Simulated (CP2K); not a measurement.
**H2Se (hydrogen selenide) at B3LYP/6-31G(d) (spherical functions)**

What is the vertical ionisation energy of H2Se (hydrogen selenide) at B3LYP/6-31G* (spherical functions)? 

The calculation is run with CP2K 2026.2.

2 further runs of the same task are left out: 2 that didn't finish.

**Experimental background.**

From NIST CCCBDB, for the gas: dipole moment 0.63 D.

The runs below are set against these values where they give the same quantity.

## Step 1: The system as given

The species is H2Se (3 atoms), meant as a singlet with charge 0. As SMILES, `[SeH2]`. Geometry: relaxed at PBE0-D4/def2-TZVP.

Bond lengths: Se1–H2 1.467 Å, Se1–H3 1.467 Å. Angles: H2–Se1–H3 91.2°.

## Step 2: The energy at B3LYP/6-31G(d) (spherical functions)

Contents of job.inp:

```
&FORCE_EVAL
  METHOD Quickstep
  &DFT
    BASIS_SET_FILE_NAME ./6_31gs.basis
    POTENTIAL_FILE_NAME POTENTIAL
    CHARGE 0
    MULTIPLICITY 1
    ! Quickstep
    &QS
      METHOD GAPW
      EPS_DEFAULT 1.0E-10
    &END QS
    &MGRID
      CUTOFF 280
      REL_CUTOFF 50
      NGRIDS 4
    &END MGRID
    &POISSON
      PERIODIC NONE
      POISSON_SOLVER WAVELET
    &END POISSON
    &SCF
      SCF_GUESS ATOMIC
      EPS_SCF 1.0E-07
      MAX_SCF 150
      ADDED_MOS 10
      &DIAGONALIZATION
        ALGORITHM STANDARD
      &END DIAGONALIZATION
      &MIXING
        METHOD DIRECT_P_MIXING
        ALPHA 0.4
      &END MIXING
    &END SCF
    &XC
      &XC_FUNCTIONAL
        &HYB_GGA_XC_B3LYP
        &END HYB_GGA_XC_B3LYP
      &END XC_FUNCTIONAL
      ! exact exchange
      &HF
        FRACTION 0.2
        &SCREENING
          EPS_SCHWARZ 1.0E-10
          SCREEN_ON_INITIAL_P F
        &END SCREENING
        &INTERACTION_POTENTIAL
          POTENTIAL_TYPE COULOMB
        &END INTERACTION_POTENTIAL
        &MEMORY
          MAX_MEMORY 1050
        &END MEMORY
      &END HF
    &END XC
    ! extra output
    &PRINT
      &MOMENTS
        PERIODIC F
        REFERENCE COM
        MAX_MOMENT 1
      &END MOMENTS
      &MO ON
        ENERGIES T
        OCCUPATION_NUMBERS T
        NDIGITS 6
        &EACH
          QS_SCF 0
        &END EACH
        ADD_LAST NUMERIC
      &END MO
      &LOWDIN ON
      &END LOWDIN
      &HIRSHFELD OFF
      &END HIRSHFELD
      &MO_MOLDEN ON
        NDIGITS 8
      &END MO_MOLDEN
    &END PRINT
  &END DFT
  ! atoms, cell and kinds
  &SUBSYS
    &CELL
      ABC [angstrom] 11.9 11.9 11.9
      PERIODIC NONE
    &END CELL
    &COORD
      Se     0.560660    -0.274700     0.280190
      H      0.045430     1.091880     0.143880
      H     -0.606090    -0.817190    -0.424060
    &END COORD
    &TOPOLOGY
      &CENTER_COORDINATES
      &END CENTER_COORDINATES
    &END TOPOLOGY
    &KIND Se
      BASIS_SET 6-31Gs
      POTENTIAL ALL
      LEBEDEV_GRID 194
      RADIAL_GRID 100
    &END KIND
    &KIND H
      BASIS_SET 6-31Gs
      POTENTIAL ALL
      LEBEDEV_GRID 194
      RADIAL_GRID 100
    &END KIND
  &END SUBSYS
&END FORCE_EVAL

&GLOBAL
  PROJECT_NAME job
  RUN_TYPE ENERGY
  PRINT_LEVEL MEDIUM
&END GLOBAL
```

Command:

```sh
OMP_NUM_THREADS=1 cp2k.psmp -i job.inp -o job.out
```

The program printed:

```text
CP2K| version string:                                       CP2K version 2026.2
[...]
 GLOBAL| Method name                                                        CP2K
[...]
 GLOBAL| Run type                                                         ENERGY
[...]
 DFT| Spin restricted Kohn-Sham (RKS) calculation                            RKS
 DFT| Multiplicity                                                             1
[...]
 DFT| Charge                                                                   0
[...]
 FUNCTIONAL| HYB_GGA_XC_B3LYP:
[...]
 QS| Method:                                                                GAPW
[...]
 QS| Density cutoff [a.u.]:                                                140.0
[...]
 QS| Relative density cutoff [a.u.]:                                        25.0
[...]
                             - Atoms:                                          3
[...]
                             - Spherical basis functions:                     36
[...]
 Number of electrons:                                                         36
[...]
     1 P_Mix/Diag. 0.40E+00    3.3     0.37050932     -2402.5493493033 -2.40E+03
[...]
    12 DIIS/Diag.  0.26E-07    1.4     0.00000003     -2402.4826269415  2.27E-12
  *** SCF run converged in    12 steps ***
[...]
  Overlap energy of the core charge distribution:               0.00001028912066
  Self energy of the core charge distribution:               -642.23580927186265
  Core Hamiltonian energy:                                  -1940.94275386835534
  Hartree energy:                                              87.67476815157052
  Exchange-correlation energy:                                 -8.14272102960534
  Hartree-Fock Exchange energy:                               -17.21746427076238
[...]
                     Mulliken Population Analysis
 #  Atom  Element  Kind  Atomic population                           Net charge
       1     Se       1         34.230949                             -0.230949
       2     H        2          0.884523                              0.115477
       3     H        2          0.884528                              0.115472
 # Total charge                             36.000000                  0.000000
[...]
  Dipole moment [Debye]
    X= -0.8217991E+00 Y=  0.4026367E+00 Z= -0.4106851E+00  Total=      1.0030615
 ENERGY| Total FORCE_EVAL ( QS ) energy [hartree]          -2402.482626941535273
[...]
```

It took 19 s on 1 thread of Arm Neoverse V2, shared host; peak memory 0.77 GiB.

## Step 3: The doublet cation

Contents of mol.inp:

```
&GLOBAL
  PROJECT_NAME mol
  RUN_TYPE ENERGY
  PRINT_LEVEL MEDIUM
&END GLOBAL
&FORCE_EVAL
  METHOD QUICKSTEP
  &DFT
    BASIS_SET_FILE_NAME ./6_31gs.basis
    POTENTIAL_FILE_NAME POTENTIAL
    CHARGE 1
    MULTIPLICITY 2
    UKS T
    &QS
      METHOD GAPW
      EPS_DEFAULT 1.0E-10
    &END QS
    # real-space grids
    &MGRID
      CUTOFF 280
      REL_CUTOFF 50
      NGRIDS 4
    &END MGRID
    # cluster boundary conditions
    &POISSON
      PERIODIC NONE
      POISSON_SOLVER WAVELET
    &END POISSON
    # self-consistent field
    &SCF
      SCF_GUESS ATOMIC
      EPS_SCF 1.0E-07
      MAX_SCF 100
      ADDED_MOS 10
      &DIAGONALIZATION
        ALGORITHM STANDARD
      &END DIAGONALIZATION
      &MIXING
        METHOD DIRECT_P_MIXING
        ALPHA 0.4
      &END MIXING
    &END SCF
    &XC
      &XC_FUNCTIONAL
        &HYB_GGA_XC_B3LYP
        &END HYB_GGA_XC_B3LYP
      &END XC_FUNCTIONAL
      # exact exchange
      &HF
        FRACTION 0.2
        &SCREENING
          EPS_SCHWARZ 1.0E-10
        &END SCREENING
        &MEMORY
          MAX_MEMORY 1050
        &END MEMORY
      &END HF
    &END XC
    &PRINT
      &MOMENTS
        PERIODIC F
        REFERENCE COM
        MAX_MOMENT 1
      &END MOMENTS
      &MO ON
        ENERGIES T
        OCCUPATION_NUMBERS T
        NDIGITS 6
        &EACH
          QS_SCF 0
        &END EACH
        ADD_LAST NUMERIC
      &END MO
      &LOWDIN ON
      &END LOWDIN
      &HIRSHFELD OFF
      &END HIRSHFELD
      &MO_MOLDEN ON
        NDIGITS 8
      &END MO_MOLDEN
    &END PRINT
  &END DFT
  &SUBSYS
    &CELL
      ABC 11.9 11.9 11.9
      PERIODIC NONE
    &END CELL
    &COORD
      Se     6.533375     5.537955     6.302125
      H      6.018145     6.904535     6.165815
      H      5.366625     4.995465     5.597875
    &END COORD
    &KIND Se
      BASIS_SET 6-31Gs
      POTENTIAL ALL
      LEBEDEV_GRID 194
      RADIAL_GRID 100
    &END KIND
    &KIND H
      BASIS_SET 6-31Gs
      POTENTIAL ALL
      LEBEDEV_GRID 194
      RADIAL_GRID 100
    &END KIND
  &END SUBSYS
&END FORCE_EVAL
```

Command:

```sh
OMP_NUM_THREADS=1 cp2k.psmp mol.inp > mol.out
```

The program printed:

```text
CP2K| version string:                                       CP2K version 2026.2
[...]
 GLOBAL| Method name                                                        CP2K
[...]
 GLOBAL| Run type                                                         ENERGY
[...]
 DFT| Spin unrestricted (spin-polarized) Kohn-Sham calculation               UKS
 DFT| Multiplicity                                                             2
[...]
 DFT| Charge                                                                   1
[...]
 FUNCTIONAL| HYB_GGA_XC_B3LYP:
[...]
 QS| Method:                                                                GAPW
[...]
 QS| Density cutoff [a.u.]:                                                140.0
[...]
 QS| Relative density cutoff [a.u.]:                                        25.0
[...]
                             - Atoms:                                          3
[...]
                             - Spherical basis functions:                     36
[...]
 Number of electrons:                                                         18
[...]
     1 P_Mix/Diag. 0.40E+00    4.1     0.58062667     -2362.5127385382 -2.36E+03
[...]
    16 DIIS/Diag.  0.41E-07    2.2     0.00000004     -2402.1225189583  4.55E-13
  *** SCF run converged in    16 steps ***
[...]
  Overlap energy of the core charge distribution:               0.00001028912066
  Self energy of the core charge distribution:               -642.23580927186265
  Core Hamiltonian energy:                                  -1941.17221334499141
  Hartree energy:                                              87.98048919741339
  Exchange-correlation energy:                                 -7.91707014143096
  Hartree-Fock Exchange energy:                               -17.16832411637247
[...]
  Ideal and single determinant S**2 :                    0.750000       0.752821
[...]
                     Mulliken Population Analysis
 #  Atom  Element  Kind  Atomic population (alpha,beta) Net charge  Spin moment
       1     Se       1        17.261004    16.200139     0.538857     1.060865
       2     H        2         0.369493     0.399938     0.230569    -0.030444
       3     H        2         0.369503     0.399923     0.230574    -0.030420
 # Total charge and spin       18.000000    17.000000     1.000000     1.000000
[...]
  Dipole moment [Debye]
    X= -0.1332682E+01 Y=  0.6529017E+00 Z= -0.6659476E+00  Total=      1.6265940
 ENERGY| Total FORCE_EVAL ( QS ) energy [hartree]          -2402.122518958250566
[...]
```

Wall time 39 s (1 thread of Arm Neoverse V2, shared host); peak memory 0.96 GiB.

## Step 4: Summary of results

Level: B3LYP/6-31G* (spherical functions).

| quantity | value |
| --- | --- |
| singlet H2Se: total energy | -2402.48263 Eh |
| singlet H2Se: dipole moment | 1.00 D |
| singlet H2Se: HOMO energy | -6.72 eV |
| singlet H2Se: LUMO energy | 0.05 eV |
| singlet H2Se: HOMO–LUMO gap | 6.77 eV |
| doublet cation: total energy | -2402.12252 Eh |
| doublet cation: HOMO energy (highest over α and β) | -16.53 eV |
| doublet cation: LUMO energy (lowest over α and β) | -12.89 eV |
| doublet cation: ⟨S²⟩ | 0.753 |
| vertical ionisation energy (to the doublet cation) | 9.799 eV |

In words: The vertical ionisation energy comes to 9.80 eV (226 kcal/mol). −ε(HOMO) before ionisation, 6.72 eV, is 3.08 eV below this ionisation energy. At B3LYP/6-31G*: The measured dipole moment is 0.63 D (NIST CCCBDB); the computed value is 0.37 D (59 %) too high.
